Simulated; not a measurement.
**BiTe: stress in a strained cell**

BiTe is deformed so: zz strain of -1 %. What stress and forces result, by LAPW, PAW and all-electron datasets made for the crystal?

Program: an electronic-structure code. Level of theory: DFT LDA, scalar-relativistic. These are calculated values, not measurements.

## 1. The structure to begin with

Symmetry: Fm-3m, No. 225, cubic system. The conventional cell has a = 6.470 Å, b = 6.470 Å, c = 6.470 Å, α = 90.00°, β = 90.00°, γ = 90.00°. Around Te (site symmetry m-3m) lie 6 Bi at 3.23 to 3.24 Å.

Coordinates:

```
Bi Te
1.0
     0.00000    3.23500    3.23500
     3.23500    0.00000    3.23500
     3.23500    3.23500    0.00000
Bi Te
1 1
Direct
  0.00000 0.00000 0.00000
  0.50000 0.50000 0.50000
```

Atoms are numbered in the order of the input: Bi1, Te2.

## 2. After the deformation

Space group Fm-3m before, I4/mmm after.

## 3. All-electron LAPW

File input.yaml:

```yaml
crystal:
  lattice:
    - [0.0, 3.235, 3.20265]
    - [3.235, 0.0, 3.20265]
    - [3.235, 3.235, 0.0]
  atoms:
    - { symbol: Bi, position: [0.0, 0.0, 0.0] }
    - { symbol: Te, position: [0.5, 0.5, 0.5] }
kpoints:
  mp_grid: { grid: [10, 10, 10] }
  band_path:
    path:
      - [0.0, 0.0, 0.0]
      - [0.0, 0.5, 0.5]
      - [0.25, 0.75, 0.5]
      - [0.0, 0.5, 0.0]
      - [0.0, 0.0, 0.0]
      - [0.5, 0.5, 0.0]
      - [0.3775380063, 0.6224619937, 0.0]
      - [-0.3775380063, 0.3775380063, 0.0]
      - [0.0, 0.0, 0.0]
    npoints: 5
scf:
  occupations: { method: fermi_dirac, width: 0.08 }
hamiltonian:
  xc: lda
  pseudopotentials: { kind: all_electron, lapw: { basis_error: 0.0005 } }
output:
  forces: true
  stress: true
  eigenvalues: true
```

Started as:

```bash
$ dft run input.yaml --threads 1 --pin off --max-ram 3072MiB --backend cpu --events-out ev --progress --plain --runs-dir out
```

The log of the run, cut to the lines that bear on the results:

```text
LAPW: plane waves up to 7.197 Å⁻¹, error target 5.0e-4 eV per atom; small_component_spin mean_spin; Te in spheres of 1.572 Å, 24 of its electrons in bands, Dirac shells []; Bi in spheres of 1.631 Å, 37 of its electrons in bands, Dirac shells []
[...]
Pseudopotentials: kind: all_electron
Pseudopotential: Bi, LAPW, valence charge 37, Koelling and Harmon's equation, gaussian nucleus
Pseudopotential: Te, LAPW, valence charge 24, Koelling and Harmon's equation, gaussian nucleus
Functional definition: SPW92
[...]
Crystal: 2 atoms, lattice volume = 67.033 Å³
Basis set: ecut = 197.32283470314528 eV, 411 PW (Γ), exchange–correlation at level 2
Bands: 37, of which v1, the nominal top of the filled ones, is band 31 counted from 1 (30 counted from 0)
Symmetry: 16 space group operations
Space group: I4/mmm (ITA 139), of the structure as read, at distance tolerance 4.1e-5 Å
k-points: 102 of 1000
[...]
SCF iter   1: F=—  HF=-770127.466195 eV  |F-HF|=—  |Δ(HF+E_count)|=         —  Δρ=9.37e-3  dr2=1.07e-1  ethr=1.75e-4  ⟨swp⟩=3.0  Hψ=24005  notcnv=0
[...]
SCF iter   7: F=-770127.433104 eV  HF=-770127.433104 eV  |F-HF|=2.56e-9  |Δ(HF+E_count)|=   7.29e-8  Δρ=4.19e-6  dr2=1.08e-8  ethr=1.69e-10  ⟨swp⟩=2.0  Hψ=11109  notcnv=0
[...]
NSCF: frozen V_eff on 41 k-points
SCF converged after 7 iterations
Free energy (F): -770127.433104 eV
[...]
E sigma→0 (E₀):  -770127.418104 eV
Entropy (-TS):   -0.029999 eV (-14.999 meV/atom)
Fermi energy:    12.547893 eV
[...]
--- Forces (eV/Å), atoms counted from 1 ---
  atom   1  Bi     0.00000000     0.00000000     0.00000000
  atom   2  Te    -0.00000000     0.00000000    -0.00000000
[...]
--- Stress (GPa, compression-positive) ---
       -2.549919       0.000000       0.000000
        0.000000      -2.549919       0.000000
        0.000000       0.000000      -1.834264
  P = ⅓ Tr σ = -2.3114 GPa (-23.114 kbar)
--- Band table (eV; the first three rows and the last of 102) ---
[...]
```

Wall time 35 s (1 thread of Intel Xeon Platinum 8488C (Sapphire Rapids), shared host); peak memory 0.58 GiB.

This run gives: pressure -2.31 GPa; no gap.

## 4. PAW with frozen cores

File input.yaml:

```yaml
crystal:
  lattice:
    - [0.0, 3.235, 3.20265]
    - [3.235, 0.0, 3.20265]
    - [3.235, 3.235, 0.0]
  atoms:
    - { symbol: Bi, position: [0.0, 0.0, 0.0] }
    - { symbol: Te, position: [0.5, 0.5, 0.5] }
kpoints:
  mp_grid: { grid: [10, 10, 10] }
scf:
  occupations: { method: fermi_dirac, width: 0.08 }
hamiltonian:
  xc: lda
  pseudopotentials: { kind: paw }
output:
  forces: true
  stress: true
  eigenvalues: true
  efg: { contact_densities: true }
```

Started as:

```bash
$ dft run input.yaml --threads 1 --pin off --max-ram 3072MiB --backend cpu --events-out ev --progress --plain --runs-dir out
```

The log of the run, cut to the lines that bear on the results:

```text
Te, Bi: output.efg is read without spin–orbit coupling, which moves field gradients at and beside such atoms by some per cent and up to a factor of two; PAW files take it under magnetization.noncollinear and magnetization.spin_orbit
[...]
Pseudopotentials: kind: paw
Pseudopotential: Bi, paw, valence charge 15, recommended cutoff 420 eV (normal)
Pseudopotential: Te, paw, valence charge 16, recommended cutoff 420 eV (normal)
Functional definition: SPW92
[...]
Crystal: 2 atoms, lattice volume = 67.033 Å³
Basis set: ecut = 420 eV, 1339 PW (Γ)
Bands: 20, of which v1, the nominal top of the filled ones, is band 16 counted from 1 (15 counted from 0)
Symmetry: 16 space group operations
Space group: I4/mmm (ITA 139), of the structure as read, at distance tolerance 4.1e-5 Å
k-points: 102 of 1000
[...]
  atom   2  Te     0.00000000    -0.00000000    -0.00000000
[...]
--- Stress (GPa, compression-positive) ---
       -2.571230       0.000000       0.000000
        0.000000      -2.571230       0.000000
        0.000000       0.000000      -1.856184
  P = ⅓ Tr σ = -2.3329 GPa (-23.329 kbar)
--- PAW observables at the nuclei: V_zz in 10²¹ V/m², potentials from the cell's mean, atoms counted from 1 ---
  atom   1  Bi V_zz =    +2.179455   η = 0.0000   by run symmetry: allowed
            electrostatic potential = -17829.817982 V   contact ρ = 17837643.723913 e/Å³
  atom   2  Te V_zz =    +0.434478   η = 0.0000   by run symmetry: allowed
            electrostatic potential = -8648.990841 V   contact ρ = 1462996.970570 e/Å³
--- Band table (eV; the first three rows and the last of 102) ---
  k-point 0: bands = ["-27.5296", "-27.5254", "-27.5253", "-27.5253", "-27.5226", "-13.3908", "-13.3825", "-13.3806", "-13.3806", "-13.3746", "-3.9996", "1.4257", "6.9950", "7.1316", "7.1316", "11.6943", "11.6943", "11.9282", "14.3351", "14.3351"]
[...]
```

Run time: 7.3 s. Hardware: 1 thread of Intel Xeon Platinum 8488C (Sapphire Rapids), shared host; peak memory 0.52 GiB.

In short: pressure -2.33 GPa; no gap; Vzz Bi1 2.18 (η = 0.00), Te2 0.43 (η = 0.00) (10²¹ V/m²).

## 5. All-electron PAW on datasets made for the crystal

Edit input.yaml of step 4 so:

```diff
@@ -14,3 +14,3 @@
   xc: lda
-  pseudopotentials: { kind: paw }
+  pseudopotentials: { kind: all_electron, datasets: crystal }
 output:
```

Started as:

```bash
$ dft run input.yaml --threads 1 --pin off --max-ram 3072MiB --backend cpu --events-out ev --progress --plain --runs-dir out
```

The log of the run, cut to the lines that bear on the results:

```text
[...]
Te, Bi: output.efg is read without spin–orbit coupling, which moves field gradients at and beside such atoms by some per cent and up to a factor of two; PAW files take it under magnetization.noncollinear and magnetization.spin_orbit
[...]
Pseudopotentials: kind: all_electron
Pseudopotential: Bi, paw, valence charge 15, recommended cutoff 240 eV (normal), Koelling and Harmon's equation, gaussian nucleus
Pseudopotential: Te, paw, valence charge 16, recommended cutoff 240 eV (normal), Koelling and Harmon's equation, gaussian nucleus
Functional definition: SPW92
[...]
Crystal: 2 atoms, lattice volume = 67.033 Å³
Basis set: ecut = 240 eV, 537 PW (Γ)
Bands: 15, of which v1, the nominal top of the filled ones, is band 11 counted from 1 (10 counted from 0)
Symmetry: 16 space group operations
Space group: I4/mmm (ITA 139), of the structure as read, at distance tolerance 4.1e-5 Å
[...]
  atom   2  Te     0.00000000     0.00000000     0.00000000
[...]
--- Stress (GPa, compression-positive) ---
       -2.551126       0.000000       0.000000
        0.000000      -2.551126       0.000000
        0.000000      -0.000000      -1.835476
  P = ⅓ Tr σ = -2.3126 GPa (-23.126 kbar)
  It holds what live shells' own plane waves past their cutoff add
--- PAW observables at the nuclei: V_zz in 10²¹ V/m², potentials from the cell's mean, atoms counted from 1 ---
  atom   1  Bi V_zz =    +2.171391   η = 0.0000   by run symmetry: allowed
            electrostatic potential = -17822.764894 V   contact ρ = 17824468.132086 e/Å³
  atom   2  Te V_zz =    +0.428170   η = 0.0000   by run symmetry: allowed
            electrostatic potential = -8644.810242 V   contact ρ = 1462801.944444 e/Å³
--- Band table (eV; the first three rows and the last of 102) ---
  k-point 0: bands = ["-10.4722", "-10.4646", "-10.4617", "-10.4617", "-10.4562", "-1.0675", "4.3598", "9.9262", "10.0626", "10.0626", "14.6256", "14.6256", "14.8597", "17.2663"]
[...]
```

Wall time 11 s (1 thread of Intel Xeon Platinum 8488C (Sapphire Rapids), shared host); peak memory 0.66 GiB.

Result: pressure -2.31 GPa; no gap; Vzz Bi1 2.17 (η = 0.00), Te2 0.43 (η = 0.00) (10²¹ V/m²).

## 6. Side by side

Stress (GPa, compression positive):

| method | xx | yy | zz | yz | xz | xy |
| --- | --- | --- | --- | --- | --- | --- |
| LAPW | -2.55 | -2.55 | -1.83 | 0.00 | 0.00 | 0.00 |
| PAW | -2.57 | -2.57 | -1.86 | 0.00 | 0.00 | 0.00 |
| crystal datasets | -2.55 | -2.55 | -1.84 | 0.00 | 0.00 | 0.00 |

```
          method  pressure (GPa)  Vzz Bi1 (10²¹ V/m²)  Vzz Te2 (10²¹ V/m²)  SCF cycles, all passes
            LAPW           -2.31                    –                    –                       7
             PAW           -2.33                 2.18                 0.43                       6
crystal datasets           -2.31                 2.17                 0.43                       8
```

## 7. Outcome

| quantity | value |
| --- | --- |
| pressure | LAPW -2.31, PAW -2.33, crystal datasets -2.31 GPa |
| largest shear or deviatoric stress (LAPW) | 0.48 GPa |

**Reading.** The largest part of the stress beyond the pressure is 0.48 GPa in size, in the zz component; the atoms are carried along and not relaxed. No run of the undeformed cell stands beside it, so the pressure holds what the given cell had before the change. PAW: stress within 0.02 GPa of LAPW. Crystal datasets: stress within 0.01 GPa of LAPW. Spin-orbit coupling is left out, though the cell holds Bi; in elements this heavy it can shift bands and gaps by tenths of an eV.
